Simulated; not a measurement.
# Te: properties of a relaxed candidate

This session takes a relaxed cell of Te and sets out to see whether it has a gap, which orbitals make up the states near it and how charge is shared.

Computed with an electronic-structure code (DFT PBE, scalar-relativistic, plane waves, PAW, unless a step's input says otherwise).

1 further run of the same task is left out (set aside as unsound or not needed).

## 1. Starting point

It takes space group Fmmm (No. 69, orthorhombic). The conventional cell has a = 6.317 Å, b = 6.373 Å, c = 10.595 Å, α = 90.00°, β = 90.00°, γ = 90.00°. Around Te (site symmetry mmm) lie 4 Te at 3.09 Å. Te (site symmetry 2/m) is surrounded by 6 Te at 3.09 to 3.19 Å.

Structure file:

```cif
data_structure
_symmetry_space_group_name_H-M 'Fmmm'
_symmetry_Int_Tables_number 69
_cell_length_a 6.3170
_cell_length_b 6.3725
_cell_length_c 10.5946
_cell_angle_alpha 90.000
_cell_angle_beta 90.000
_cell_angle_gamma 90.000
_cell_volume 426.49
loop_
_atom_site_label
_atom_site_type_symbol
_atom_site_symmetry_multiplicity
_atom_site_Wyckoff_symbol
_atom_site_fract_x
_atom_site_fract_y
_atom_site_fract_z
_atom_site_occupancy
Te1 Te 4 b 0.50000 0.00000 0.00000 1
Te2 Te 8 c 0.00000 0.75000 0.25000 1
```

The cell was relaxed beforehand at this level, from a generated guess; it is a trial structure. At a tolerance of 0.05 Å it has space group Fmmm (No. 69); it has 35.54 Å³/atom, an uncorrected energy of +0.15 eV/atom over the standard state.

## 2. Electronic structure at the relaxed geometry

input.yaml reads:

```yaml
crystal:
  lattice:
    - [0.0, 3.1862666877, 5.2973002871]
    - [3.1585142087, 0.0, 5.2973002871]
    - [3.1585142087, 3.1862666877, 0.0]
  atoms:
    - { symbol: Te, position: [0.5, 0.5, 0.5] }
    - { symbol: Te, position: [0.0, 0.5, 0.5] }
    - { symbol: Te, position: [0.5, 0.0, 0.0] }
basis:
  ecutwfc: 420
kpoints:
  mp_grid: { grid: [12, 12, 12] }
  band_path:
    path:
      - [[0.0, 0.0, 0.0], [0.5, 0.0, 0.5], [0.5, 0.0932145, 0.5932145]]
      - [[0.5, 0.9067855, 0.4067855], [0.5, 0.5, 0.0], [0.91396539, 0.5, 0.41396539]]
      - [[0.08603461, 0.5, 0.58603461], [0.0, 0.5, 0.5], [0.23780343, 0.73780343, 0.5]]
      - [[0.76219657, 0.26219657, 0.5], [0.5, 0.0, 0.5]]
    npoints: 14
hamiltonian:
  xc: pbe
scf:
  occupations: { method: gaussian, width: 0.1 }
  n_extra_bands: 7
output:
  forces: true
  stress: true
  eigenvalues: true
  populations: true
  dos: { projected: true, de: 0.02, nscf_kmesh: { grid: [15, 15, 15] } }
  bader: true
  write_density: true
  write_potential: true
  elf: true
  volumetric_format: npy
```

Started as:

```console
dft run input.yaml --threads 1 --pin off --max-ram 2560MiB --backend cpu --events-out ev --progress --plain --runs-dir out
```

Standard output:

```text
Warning: RAYON_NUM_THREADS=1 ignored (pool sized by the plan → 1); use --threads N
scf.n_extra_bands = 7 over 24 filled bands (N_el = 48.0): the run solves 31 bands
Engine: dft, x86_64-unknown-linux-gnu
Pseudopotentials: kind: paw
Pseudopotential: Te, paw, valence charge 16, recommended cutoff 420 eV (normal), Te.paw
Functional definition: PBE
  parameter kappa = 0.804
  parameter beta = 0.06672455060314922
  exchange = pbe_x(kappa = kappa, mu = beta*pi^2/3)
  correlation = pbe_c(beta = beta)
Crystal: 3 atoms, lattice volume = 106.623 Å³
Basis set: ecut = 420 eV, 2101 PW (Γ), exchange–correlation on 90×90×60 points (8 copies of the dense FFT grid, shifted against one another)
Bands: 31, of which v1, the nominal top of the filled ones, is band 24 counted from 1 (23 counted from 0)
Symmetry: 8 space group operations
Space group: Fmmm (ITA 69), of the structure as read, at distance tolerance 4.7e-5 Å
k-points: 280 of 1728
Non-local potential: Te, projectors of the file, l = 0: 2, l = 1: 2, l = 2: 2, l = 3: 2
PAW form: soft (Blöchl's): semilocal exchange-correlation on the pseudo side does not see the compensation charge
PAW one-centre angular grid: Te, 590 points (default); XC on 64 Gauss nodes
Initial density: superposition of atomic densities (neutral atoms: chi_scale 0, normalization atom), corrected by the library's trained network
Initial wavefunctions: pseudopotential atomic-orbital guess
Functional: x = pbe(κ = 0.804, μ = 0.2195149727645171), c = pbe(β = 0.06672455060314922)
SCF iter   1: F=—  HF=-20939.415978 eV  |F-HF|=—  |Δ(HF+E_count)|=         —  Δρ=8.30e-4  dr2=6.11e-4  ethr=1.77e-3  ⟨swp⟩=8.3  Hψ=42360  notcnv=0  defer=29
preconditioner: auto → LDOS  [metal: Δε(μ)=0.010 eV  Ē_g=9.686 eV  σ=0.100 eV  W_gap=0.05  n_scr=32 (ndim 8)  ℏωp=15.3 eV  f_vac=0.067  D(μ)=1.79/eV (n_scr^D=10)  β→1.0]
SCF iter   2: F=—  HF=-20939.414833 eV  |F-HF|=—  |Δ(HF+E_count)|=   1.15e-3  Δρ=5.41e-4  dr2=3.89e-4  ethr=1.27e-6  ⟨swp⟩=2.9  Hψ=19655  notcnv=0  defer=39
SCF iter   3: F=—  HF=-20939.414620 eV  |F-HF|=—  |Δ(HF+E_count)|=   2.12e-4  Δρ=1.45e-4  dr2=3.98e-5  ethr=8.11e-7  ⟨swp⟩=2.0  Hψ=14896  notcnv=0  defer=39
SCF iter   4: F=—  HF=-20939.414622 eV  |F-HF|=—  |Δ(HF+E_count)|=   1.69e-6  Δρ=5.80e-5  dr2=5.55e-6  ethr=8.30e-8  ⟨swp⟩=3.0  Hψ=15514  notcnv=0  defer=39
SCF iter   5: F=—  HF=-20939.414620 eV  |F-HF|=—  |Δ(HF+E_count)|=   1.68e-6  Δρ=1.61e-5  dr2=3.41e-7  ethr=1.16e-8  ⟨swp⟩=2.0  Hψ=10575  notcnv=0  defer=39
SCF iter   6: F=-20939.414620 eV  HF=-20939.414620 eV  |F-HF|=2.26e-9  |Δ(HF+E_count)|=   1.57e-7  Δρ=1.58e-6  dr2=4.28e-9  ethr=2.08e-10  ⟨swp⟩=14.7  Hψ=68147  notcnv=0
SCF 1 converged in 6 iterations: F = -20939.414620 eV  dr2 = 4.28e-9
NSCF: frozen V_eff on 102 k-points
NSCF: frozen V_eff on 512 k-points
SCF converged after 6 iterations
Free energy (F): -20939.414620 eV
Harris-Foulkes:  -20939.414620 eV  (|F-HF|=2.26e-9)
Internal energy: -20939.405666 eV  (E = F + TS)
E sigma→0 (E₀):  -20939.410143 eV
Entropy (-TS):   -0.008955 eV (-2.985 meV/atom)
Fermi energy:    7.873154 eV
--- Per-component energies (eV) ---
  E_band       = -831.382861
  E_kinetic    = 539.297847
  E_local      = -4154.306537  (includes V_loc(G=0)·N_el)
  E_nonlocal   = -931.507143
  E_hartree    = 2581.986090
  E_xc         = -371.690729
  E_vxc        = -310.687832  (∫ρ·V_xc dr)
  E_paw        = -13985.901224  (= ΣΔE_a)
  E_vpaw       = -1138.150361  (= ΣTr[D̂ρ^β])
  E_aug_tail   = -0.000555  (compensation charges beyond the density's cutoff)
  E_ewald      = -4617.283414
  E_smearing   = -0.008955  (= −TS)
  E_closure    = 0.000000  (closes the sum)
  Σ components = -20939.414620   (vs F -20939.414620, Δ=0.00e0)
--- Forces (eV/Å), atoms counted from 1 ---
  atom   1  Te     0.00000000     0.00000000    -0.00000000
  atom   2  Te     0.00000000     0.00000000    -0.00000000
  atom   3  Te     0.00000000    -0.00000000     0.00000000
  max |Σ_I F_I| component: 1.74e-29 eV/Å
--- Stress (GPa, compression-positive) ---
        0.008718       0.000000      -0.000000
        0.000000      -0.023490       0.000000
       -0.000000       0.000000       0.029005
  P = ⅓ Tr σ = 0.0047 GPa (0.047 kbar)
--- Band table (eV; the first three rows and the last of 280) ---
  k-point 0: bands = ["-29.5518", "-29.5207", "-29.4969", "-29.4803", "-29.4706", "-29.4363", "-29.4331", "-29.4312", "-29.4274", "-29.3986", "-28.8279", "-28.8183", "-28.6400", "-28.5884", "-28.5419", "-5.5843", "-1.7758", "-1.2910", "2.1319", "4.1155", "4.4338", "5.0008", "7.2482", "9.5488", "10.1283", "10.6696", "11.2519", "11.2902", "11.6372", "12.2842", "14.7444"]
  k-point 1: bands = ["-29.5503", "-29.5202", "-29.4971", "-29.4810", "-29.4700", "-29.4357", "-29.4331", "-29.4320", "-29.4276", "-29.3994", "-28.8280", "-28.8184", "-28.6400", "-28.5884", "-28.5420", "-5.5382", "-1.8077", "-1.4088", "2.2430", "4.1841", "4.4854", "4.9837", "7.1641", "9.3262", "9.8848", "10.8586", "11.0926", "11.4187", "11.5410", "12.4627", "15.0643"]
  k-point 2: bands = ["-29.5459", "-29.5187", "-29.4979", "-29.4834", "-29.4683", "-29.4345", "-29.4341", "-29.4331", "-29.4281", "-29.4018", "-28.8281", "-28.8188", "-28.6400", "-28.5883", "-28.5421", "-5.4007", "-1.9642", "-1.6477", "2.5289", "4.3776", "4.6269", "4.9603", "6.9958", "8.7743", "9.3292", "10.4388", "11.3653", "11.4363", "11.8200", "13.0085", "15.8166"]
  k-point 279: bands = ["-29.5508", "-29.5206", "-29.4968", "-29.4784", "-29.4694", "-29.4359", "-29.4331", "-29.4297", "-29.4274", "-29.3986", "-28.8296", "-28.8221", "-28.6402", "-28.5886", "-28.5429", "-5.1447", "-3.1698", "-1.4151", "4.0576", "4.1107", "6.1162", "6.7807", "7.1031", "7.2991", "7.4838", "9.6840", "9.8828", "11.9711", "13.6824", "14.4518", "14.4861"]
--- Löwdin populations: 3 sites ---
  site symbol       q [e]
     0     Te     16.1349
     1     Te     15.8553
     2     Te     15.8553
  spilling = 0.003220 (of n_electrons = 48.000000)
--- Bader charges: 3 sites ---
  site symbol  charge [e]  shift [e]
     0     Te     -0.1155     0.0000
     1     Te      0.0577     0.0000
     2     Te      0.0578     0.0000
  estimated error of the sums over rays = 2.2e-4 e
```

Wall time 42 s (1 thread of AMD EPYC 9R45 (Zen 5), shared host); peak memory 1.3 GiB.

By site:

| atom | Löwdin electrons | Bader charge (e) | Bader volume (Å³) |
| --- | --- | --- | --- |
| Te1 | 16.13 | -0.12 | 40.5 |
| Te2 | 15.86 | +0.06 | 33.0 |
| Te3 | 15.86 | +0.06 | 33.0 |

The Löwdin counts miss 0.15 of the 48 electrons, which the atomic orbitals do not span, so they are no charges.

From bands.tsv, the levels nearest the Fermi level at the path's corners, in eV from the Fermi level:

| point | band 21 | band 22 | band 23 | band 24 | band 25 | band 26 | band 27 | band 28 |
| --- | --- | --- | --- | --- | --- | --- | --- | --- |
| Γ | -3.44 | -2.87 | -0.62 | 1.68 | 2.25 | 2.80 | 3.38 | 3.42 |
| Y | -2.05 | -1.98 | -1.53 | -1.26 | -0.94 | 3.18 | 3.42 | 6.46 |
| C0 | -2.00 | -1.95 | -1.45 | -1.24 | -0.78 | 2.43 | 3.03 | 6.07 |
| A0 | -2.00 | -1.95 | -1.45 | -1.24 | -0.78 | 2.43 | 3.03 | 6.07 |
| Z | -1.76 | -1.09 | -0.77 | -0.57 | -0.39 | 1.81 | 2.01 | 4.10 |
| B0 | -4.08 | -2.93 | -0.81 | 1.74 | 2.67 | 3.31 | 3.35 | 3.62 |
| D0 | -4.08 | -2.93 | -0.81 | 1.74 | 2.67 | 3.31 | 3.35 | 3.62 |
| T | -4.21 | -3.07 | -0.85 | 2.12 | 3.35 | 3.38 | 3.46 | 3.65 |
| G0 | -3.62 | -2.81 | -1.42 | 0.75 | 1.77 | 3.17 | 3.44 | 4.28 |
| H0 | -3.62 | -2.81 | -1.42 | 0.75 | 1.77 | 3.17 | 3.44 | 4.28 |
| Y | -2.05 | -1.98 | -1.53 | -1.26 | -0.94 | 3.18 | 3.42 | 6.46 |

Counts of states by energy window (eV from the Fermi level), total and by projection:

```csv
from,to,total,Te 5p
-8,-7,0.00,0.00
-7,-6,0.02,0.02
-6,-5,0.76,0.72
-5,-4,1.78,1.69
-4,-3,2.39,2.28
-3,-2,2.31,2.15
-2,-1,2.15,2.02
-1,0,2.58,2.44
0,1,1.75,1.62
1,2,1.74,1.63
2,3,1.61,1.52
3,4,1.28,0.90
4,5,1.39,0.03
5,6,1.96,0.03
```

A further 36 or so states lie below the table's range.

Axes a, b and c in the maps are those of this run's conventional cell (a, b, c = 6.317, 6.373, 10.595 Å).

Density in a lattice plane of the grid's cell (edges 6.37 and 10.59 Å, at 0.000 of the third edge), which holds Te.

Ten even steps from '0' (0.01 e/Å³) to '9' (16.89 e/Å³):
```
00000013100000
00000000000000
00000000000000
00022000002200
00188100018810
00022000002200
00000000000000
00000000000000
31000000000001
94000000000004
31000000000001
00000000000000
00000000000000
00022000002200
00188100018810
00022000002200
00000000000000
00000000000000
00000013100000
00000049400000
```
Columns run along the first of these edges and rows up along the second, over one cell in 14 and 20 even steps from the bottom left corner. Atoms in the plane (fractional): Te at (0.00, 0.50), Te at (0.50, 0.00), Te at (0.25, 0.75), Te at (0.75, 0.25), Te at (0.25, 0.25), Te at (0.75, 0.75).

ELF in the same plane.

Values, 12 rows by 8 columns:
```
0.04 0.20 0.33 0.50 0.41 0.50 0.34 0.20
0.32 0.65 0.51 0.51 0.21 0.51 0.51 0.65
0.42 0.45 0.02 0.45 0.42 0.45 0.03 0.45
0.21 0.51 0.51 0.65 0.32 0.65 0.51 0.51
0.41 0.50 0.33 0.20 0.04 0.20 0.34 0.50
0.06 0.43 0.41 0.02 0.00 0.02 0.41 0.43
0.41 0.50 0.34 0.20 0.04 0.20 0.33 0.50
0.21 0.51 0.51 0.65 0.32 0.65 0.51 0.51
0.42 0.45 0.03 0.45 0.42 0.45 0.02 0.45
0.32 0.65 0.51 0.51 0.21 0.51 0.51 0.65
0.04 0.20 0.34 0.50 0.41 0.50 0.33 0.20
0.00 0.02 0.41 0.43 0.06 0.43 0.41 0.02
```
Columns run along the first of these edges and rows up along the second, over one cell in 8 and 12 even steps from the bottom left corner. Atoms in the plane (fractional): Te at (0.00, 0.50), Te at (0.50, 0.00), Te at (0.25, 0.75), Te at (0.75, 0.25), Te at (0.25, 0.25), Te at (0.75, 0.75).

Both are smooth fields of the valence electrons: close to the nuclei they are not physical.

Outside the cores ELF peaks at 0.85 beside Te, off the lines to its neighbours, 1.4 Å from Te; 0.58 on the Te–Te line, 1.2 Å from Te.

## 3. Changing settings: occupations.method tetrahedron, width left out

input.yaml reads:

```yaml
crystal:
  lattice:
    - [0.0, 3.1862666877, 5.2973002871]
    - [3.1585142087, 0.0, 5.2973002871]
    - [3.1585142087, 3.1862666877, 0.0]
  atoms:
    - { symbol: Te, position: [0.5, 0.5, 0.5] }
    - { symbol: Te, position: [0.0, 0.5, 0.5] }
    - { symbol: Te, position: [0.5, 0.0, 0.0] }
basis:
  ecutwfc: 420
kpoints:
  mp_grid: { grid: [12, 12, 12] }
hamiltonian:
  xc: pbe
scf:
  occupations: { method: tetrahedron }
output:
  forces: true
  eigenvalues: true
  stress: true
```

Started as:

```console
dft run input.yaml --threads 1 --pin off --max-ram 2560MiB --backend cpu --events-out ev --progress --plain --runs-dir out
```

Standard output (excerpt; [...] marks lines left out):

```text
Warning: output.forces, output.stress, relax.cell or npt_langevin: where a Kohn–Sham band that disperses or a degenerate level is filled in part under the method tetrahedron, the forces or the stress that this run publishes need not agree with its energy (scf.occupations.method in the [...]
Warning: RAYON_NUM_THREADS=1 ignored (pool sized by the plan → 1); use --threads N
[...]
[... 3 set-up lines as earlier in the session ...]
[...]
Crystal: 3 atoms, lattice volume = 106.623 Å³
Basis set: ecut = 420 eV, 2101 PW (Γ), exchange–correlation on 90×90×60 points (8 copies of the dense FFT grid, shifted against one another)
Bands: 29, of which v1, the nominal top of the filled ones, is band 24 counted from 1 (23 counted from 0)
[... 2 set-up lines as earlier in the session ...]
k-points: 280 of 1728
[...]
SCF iter   1: F=—  HF=-20939.411531 eV  |F-HF|=—  |Δ(HF+E_count)|=         —  Δρ=1.03e-3  dr2=2.05e-3  ethr=1.77e-3  ⟨swp⟩=8.6  Hψ=39408  notcnv=0
[...]
SCF iter   6: F=-20939.409408 eV  HF=-20939.409408 eV  |F-HF|=1.05e-8  |Δ(HF+E_count)|=   1.58e-6  Δρ=7.75e-6  dr2=9.31e-8  ethr=2.08e-10  ⟨swp⟩=3.9  Hψ=33894  notcnv=0
[...]
SCF converged after 6 iterations
Stability not checked: this state was not tested for a lower state beside it, because cold or Methfessel-Paxton smearing, or corrected tetrahedra, fill the levels in a way that the test cannot read (fill_not_monotonic; see scf.lower_state_search)
Free energy (F): -20939.409408 eV
[...]
E sigma→0 (E₀):  -20939.409408 eV
Entropy (-TS):   0.000001 eV (0.000 meV/atom)
Fermi energy:    7.897947 eV
[...]
--- Forces (eV/Å), atoms counted from 1 ---
  atom   1  Te     0.00000000     0.00000000    -0.00000000
  atom   2  Te     0.00000000    -0.00000000     0.00000000
  atom   3  Te     0.00000000     0.00000000     0.00000000
[...]
--- Stress (GPa, compression-positive) ---
       -0.216114       0.000000      -0.000000
        0.000000       0.257724       0.000000
       -0.000000       0.000000      -0.187834
  P = ⅓ Tr σ = -0.0487 GPa (-0.487 kbar)
--- Band table (eV; the first three rows and the last of 280) ---
[...]
```

It took 11 s on 1 thread of AMD EPYC 9R45 (Zen 5), shared host; peak memory 0.87 GiB.

| run | ending | energy change | pressure (GPa) | gap (eV) | force (eV/Å) | cycles | time |
| --- | --- | --- | --- | --- | --- | --- | --- |
| step 2 | converged | 0 | 0.0 | 0.00 | 0.00 | 6 | 42 s |
| variant | converged | +0.2 meV/atom (σ→0) | 0.0 | 0.00 | 0.00 | 6 | 11 s |

Changing the smearing hardly moves the energy: +0.2 meV/atom.

## 4. Summary of results

| quantity | value |
| --- | --- |
| gap | none (metal) |
| states at the Fermi level | 1.72 per eV per cell |
| Bader charges | Te -0.12 to +0.06 e |

**Reading.** Bands cross the Fermi level: a metal at this level of theory. Of the projected weight within 0.25 eV of the Fermi level, the largest part is Te 5p (95 %). These runs have no spin-orbit coupling; with Te it would split and shift bands.
